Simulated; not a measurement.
**CH₈N₃Nb: inputs that go wrong**

3 inputs were typed for CH₈N₃Nb. Each is run as it stands; the log then has to tell whether the result can be used.

Computed with an electronic-structure code, Gaussian basis. Level: the settings change from run to run.

### Step 1. The relaxed structure

The geometry comes from an earlier relaxation with PBE0-D4 in a triple-zeta def2 set; it is a stationary point, not always the lowest conformer. Nb takes a core potential in def2 sets; no spin-orbit term is included.

13 atoms, charge 0, spin multiplicity 1.

Atoms are counted from 1 here; the program's logs count them from 0.

Bond lengths: C1–Nb2 2.176 Å, C1–H6 1.098 Å, C1–H7 1.094 Å, C1–H8 1.094 Å, Nb2–N3 1.746 Å, Nb2–N4 1.983 Å, Nb2–N5 1.983 Å, N3–H9 1.008 Å, N4–H10 1.012 Å, N4–H11 1.009 Å, N5–H12 1.009 Å, N5–H13 1.012 Å. Angles: Nb2–C1–H6 110.0°, Nb2–C1–H7 111.2°, Nb2–C1–H8 111.2°, H6–C1–H7 108.0°, H6–C1–H8 108.0°, H7–C1–H8 108.2°, C1–Nb2–N3 105.8°, C1–Nb2–N4 107.6°, C1–Nb2–N5 107.6°, N3–Nb2–N4 108.9°, N3–Nb2–N5 108.9°, N4–Nb2–N5 117.4°, Nb2–N3–H9 176.9°, Nb2–N4–H10 123.8°, Nb2–N4–H11 126.5°, H10–N4–H11 109.3°, Nb2–N5–H12 126.5°, Nb2–N5–H13 123.9° and more.

### Step 2. Attempt 1

File in.yaml:

```yaml
crystal:
  periodic: [false, false, false]
  atoms:
    - {symbol: C, position_ang: [-1.446977, 0.153730, -1.150688]}
    - {symbol: Nb, position_ang: [0.148156, -0.083050, 0.310880]}
    - {symbol: N, position_ang: [-0.617974, -0.687049, 1.759212]}
    - {symbol: N, position_ang: [1.394262, -1.461758, -0.379885]}
    - {symbol: N, position_ang: [0.894143, 1.716351, 0.680561]}
    - {symbol: H, position_ang: [-1.037910, 0.533991, -2.095676]}
    - {symbol: H, position_ang: [-1.941170, -0.800289, -1.355405]}
    - {symbol: H, position_ang: [-2.203533, 0.861634, -0.800274]}
    - {symbol: H, position_ang: [-1.107501, -1.033067, 2.569352]}
    - {symbol: H, position_ang: [2.054761, -1.299826, -1.129134]}
    - {symbol: H, position_ang: [1.553256, -2.377411, 0.012429]}
    - {symbol: H, position_ang: [0.828569, 2.226036, 1.548608]}
    - {symbol: H, position_ang: [1.502520, 2.215908, 0.044820]}
basis:
  gaussian: {orbitals: def2-TZVP, point_charges: [{charge: 0.50, position_ang: [6.493, 0.427, 0.539]}]}
magnetization: {spin_polarized: true, initial_magnetization: 2}
hamiltonian: {xc: {name: BLYP}}
smearing: {width: 0.1}
output: {forces: true}
```

Command:

```bash
$ dft run in.yaml --threads 4 --pin off --events-out ev --progress --plain --max-ram 11315MiB
```

Log:

```text
Error: YAML parse error: error: line 21 column 1: unknown field `smearing`, expected one of crystal, accuracy, basis, kpoints, hamiltonian, magnetization, projection, total_charge, correlation, batch, efield, external_charges, scf, relax, neb, saddle, md, ramp, phonons, dielectric, real_time, elastic, magnetic_configurations, gw, evaluate, workflow, output, checkpoint, execution
  --> <input>:21:1
   |
19 | magnetization: {spin_polarized: true, initial_magnetization: 2}
20 | hamiltonian: {xc: {name: BLYP}}
21 | smearing: {width: 0.1}
   | ^ unknown field `smearing`, expected one of crystal, accuracy, basis, kpoints, hamiltonian, magnetization, projection, total_charge, correlation, batch, efield, external_charges, scf, relax, neb, saddle, md, ramp, phonons, dielectric, real_time, elastic, magnetic_configurations, gw, evaluate, workflow, output, checkpoint, execution
22 | output: {forces: true}
   |
```

Run time: 0.05 s. Hardware: 4 threads of Arm Neoverse V1, shared host.

What is wrong: The program refused the input. The input holds a key that doesn't belong there. It also asks for charge 0 and multiplicity 3, another species or state than the molecule above. Cure: remove the key, or spell it as the input reference has it, and remove the point charge, and set charge and spin to those of the species named.

### Step 3. Attempt 2

File in.yaml:

```yaml
crystal:
  periodic: [false, false, false]
  atoms:
    - {symbol: C, position_ang: [-1.446977, 0.153730, -1.150688]}
    - {symbol: Nb, position_ang: [0.148156, -0.083050, 0.310880]}
    - {symbol: N, position_ang: [-0.617974, -0.687049, 1.759212]}
    - {symbol: N, position_ang: [1.394262, -1.461758, -0.379885]}
    - {symbol: N, position_ang: [0.894143, 1.716351, 0.680561]}
    - {symbol: H, position_ang: [-1.037910, 0.533991, -2.095676]}
    - {symbol: H, position_ang: [-1.941170, -0.800289, -1.355405]}
    - {symbol: H, position_ang: [-2.203533, 0.861634, -0.800274]}
    - {symbol: H, position_ang: [-1.107501, -1.033067, 2.569352]}
    - {symbol: H, position_ang: [2.054761, -1.299826, -1.129134]}
    - {symbol: H, position_ang: [1.553256, -2.377411, 0.012429]}
    - {symbol: H, position_ang: [0.828569, 2.226036, 1.548608]}
    - {symbol: H, position_ang: [1.502520, 2.215908, 0.044820]}
basis:
  gaussian: {orbitals: ANO-RCC-VTZP}
total_charge: -1
magnetization: {spin_polarized: true, initial_magnetization: 1}
hamiltonian: {xc: {name: M06-2X}}
```

Launched as before.

Log:

```text
Error: YAML parse error: error: line 21 column 19: hamiltonian.xc: no functional is named "M06-2X"; the names, which are not case-sensitive, are SVWN5, SPW92, PBE, PBE0, PBEsol, revPBE, revPBE0, RPBE, rPW86-PBE, HSE06, wPBEh, LC-wPBE, HISS, HF, BLYP, B3LYP, B3LYP5, BHLYP, CAM-B3LYP, r2SCAN, r2SCANh, r2SCAN0, r2SCAN50, B97, wB97, wB97X, wB97X-V, B97M-V, wB97M-V, B2PLYP, B2GP-PLYP, PBE0-DH, PBE-QIDH
  --> <input>:21:19
   |
19 | total_charge: -1
20 | magnetization: {spin_polarized: true, initial_magnetization: 1}
21 | hamiltonian: {xc: {name: M06-2X}}
   |                   ^ hamiltonian.xc: no functional is named "M06-2X"; the names, which are not case-sensitive, are SVWN5, SPW92, PBE, PBE0, PBEsol, revPBE, revPBE0, RPBE, rPW86-PBE, HSE06, wPBEh, LC-wPBE, HISS, HF, BLYP, B3LYP, B3LYP5, BHLYP, CAM-B3LYP, r2SCAN, r2SCANh, r2SCAN0, r2SCAN50, B97, wB97, wB97X, wB97X-V, B97M-V, wB97M-V, B2PLYP, B2GP-PLYP, PBE0-DH, PBE-QIDH
```

Wall time 0.05 s (4 threads of Arm Neoverse V1, shared host).

What is wrong: The program refused the input. The method's name isn't one that the program takes here. It also asks for charge -1 and multiplicity 2, another species or state than the molecule above. To mend it, name a functional that the program knows, and set charge and spin to those of the species named.

### Step 4. Attempt 3

File in.yaml:

```yaml
crystal:
  periodic: [false, false, false]
  atoms:
    - {symbol: C, position_ang: [-1.509366, 0.132615, -1.015592]}
    - {symbol: Nb, position_ang: [0.193411, -0.234169, 0.613751]}
    - {symbol: N, position_ang: [-0.386316, -0.702101, 1.591394]}
    - {symbol: N, position_ang: [1.387521, -1.462558, -0.418792]}
    - {symbol: N, position_ang: [0.869179, 1.741933, 0.757277]}
    - {symbol: H, position_ang: [-0.848188, 0.578351, -2.135703]}
    - {symbol: H, position_ang: [-1.946358, -0.713538, -1.515060]}
    - {symbol: H, position_ang: [-2.029316, 0.943810, -0.683421]}
    - {symbol: H, position_ang: [-1.111705, -1.030584, 2.493903]}
    - {symbol: H, position_ang: [1.930322, -1.142297, -1.179428]}
    - {symbol: H, position_ang: [1.434077, -2.244996, 0.292890]}
    - {symbol: H, position_ang: [1.099871, 2.370887, 1.498139]}
    - {symbol: H, position_ang: [1.689124, 2.415690, -0.092104]}
basis:
  gaussian: {orbitals: ANO-RCC-VTZP, final_grid: {core_spheres: 1, valence_spheres: 1, degree: 3}}
magnetization: {spin_polarized: true, initial_magnetization: 0}
hamiltonian: {xc: {name: r2SCAN}}
```

Same command.

Log:

```text
Functional definition: r2SCAN
  name "r2SCAN"
  cite "Furness, Kaplan, Ning, Perdew & Sun, J. Phys. Chem. Lett. 11, 8208 (2020) doi:10.1021/acs.jpclett.0c02405"
  cite "Furness, Kaplan, Ning, Perdew & Sun, J. Phys. Chem. Lett. 11, 9248 (2020) doi:10.1021/acs.jpclett.0c03077"
  parent r2scan
  parameter k0 = 0.174
  parameter k1 = 0.065
  parameter a1 = 4.9479
  exchange = r2scan_x(k0 = k0, k1 = k1, a1 = a1)
  correlation = r2scan_c
1972 factors; their error is unknown
mean field evaluation 1: about -109524.6246 eV, gradient 9.0e1 eV
mean field evaluation 2: about -109403.9824 eV, gradient 1.5e2 eV
mean field evaluation 4: about -109555.4857 eV, gradient 1.7e1 eV
mean field evaluation 8: about -109556.7106 eV, gradient 4.7e-1 eV
mean field evaluation 16: about -110227.3731 eV, gradient 1.9e1 eV
mean field evaluation 32: about -110265.1495 eV, gradient 2.4e1 eV
mean field evaluation 64: about -109327.2166 eV, gradient 5.4e2 eV
Error: SIGTERM received: run cancelled behind 79 evaluations of the mean field
```

Run time: 99 s. Hardware: 4 threads of Arm Neoverse V1, shared host.

What is wrong: The clock ran out, after 79 evaluations of the mean field. It gives no final result. Look at the input: basis.gaussian.final_grid.core_spheres is 1; basis.gaussian.final_grid.valence_spheres is 1; basis.gaussian.final_grid.degree is 3. The quadrature can't resolve the density. Fix: restore the default grid. Its coordinates are also moved off the relaxed structure.

### Step 5. How the tries ended

```
attempt                level    ended                                                    cause    time
      1       BLYP/def2-TZVP  refused          the input holds a key that doesn't belong there  0.05 s
      2  M06-2X/ANO-RCC-VTZP  refused  the method's name isn't one that the program takes here  0.05 s
      3  r2SCAN/ANO-RCC-VTZP  timeout                                           the time limit    99 s
```

**Reading.** 2 refused, 1 timeout. A refusal costs next to no computing time.
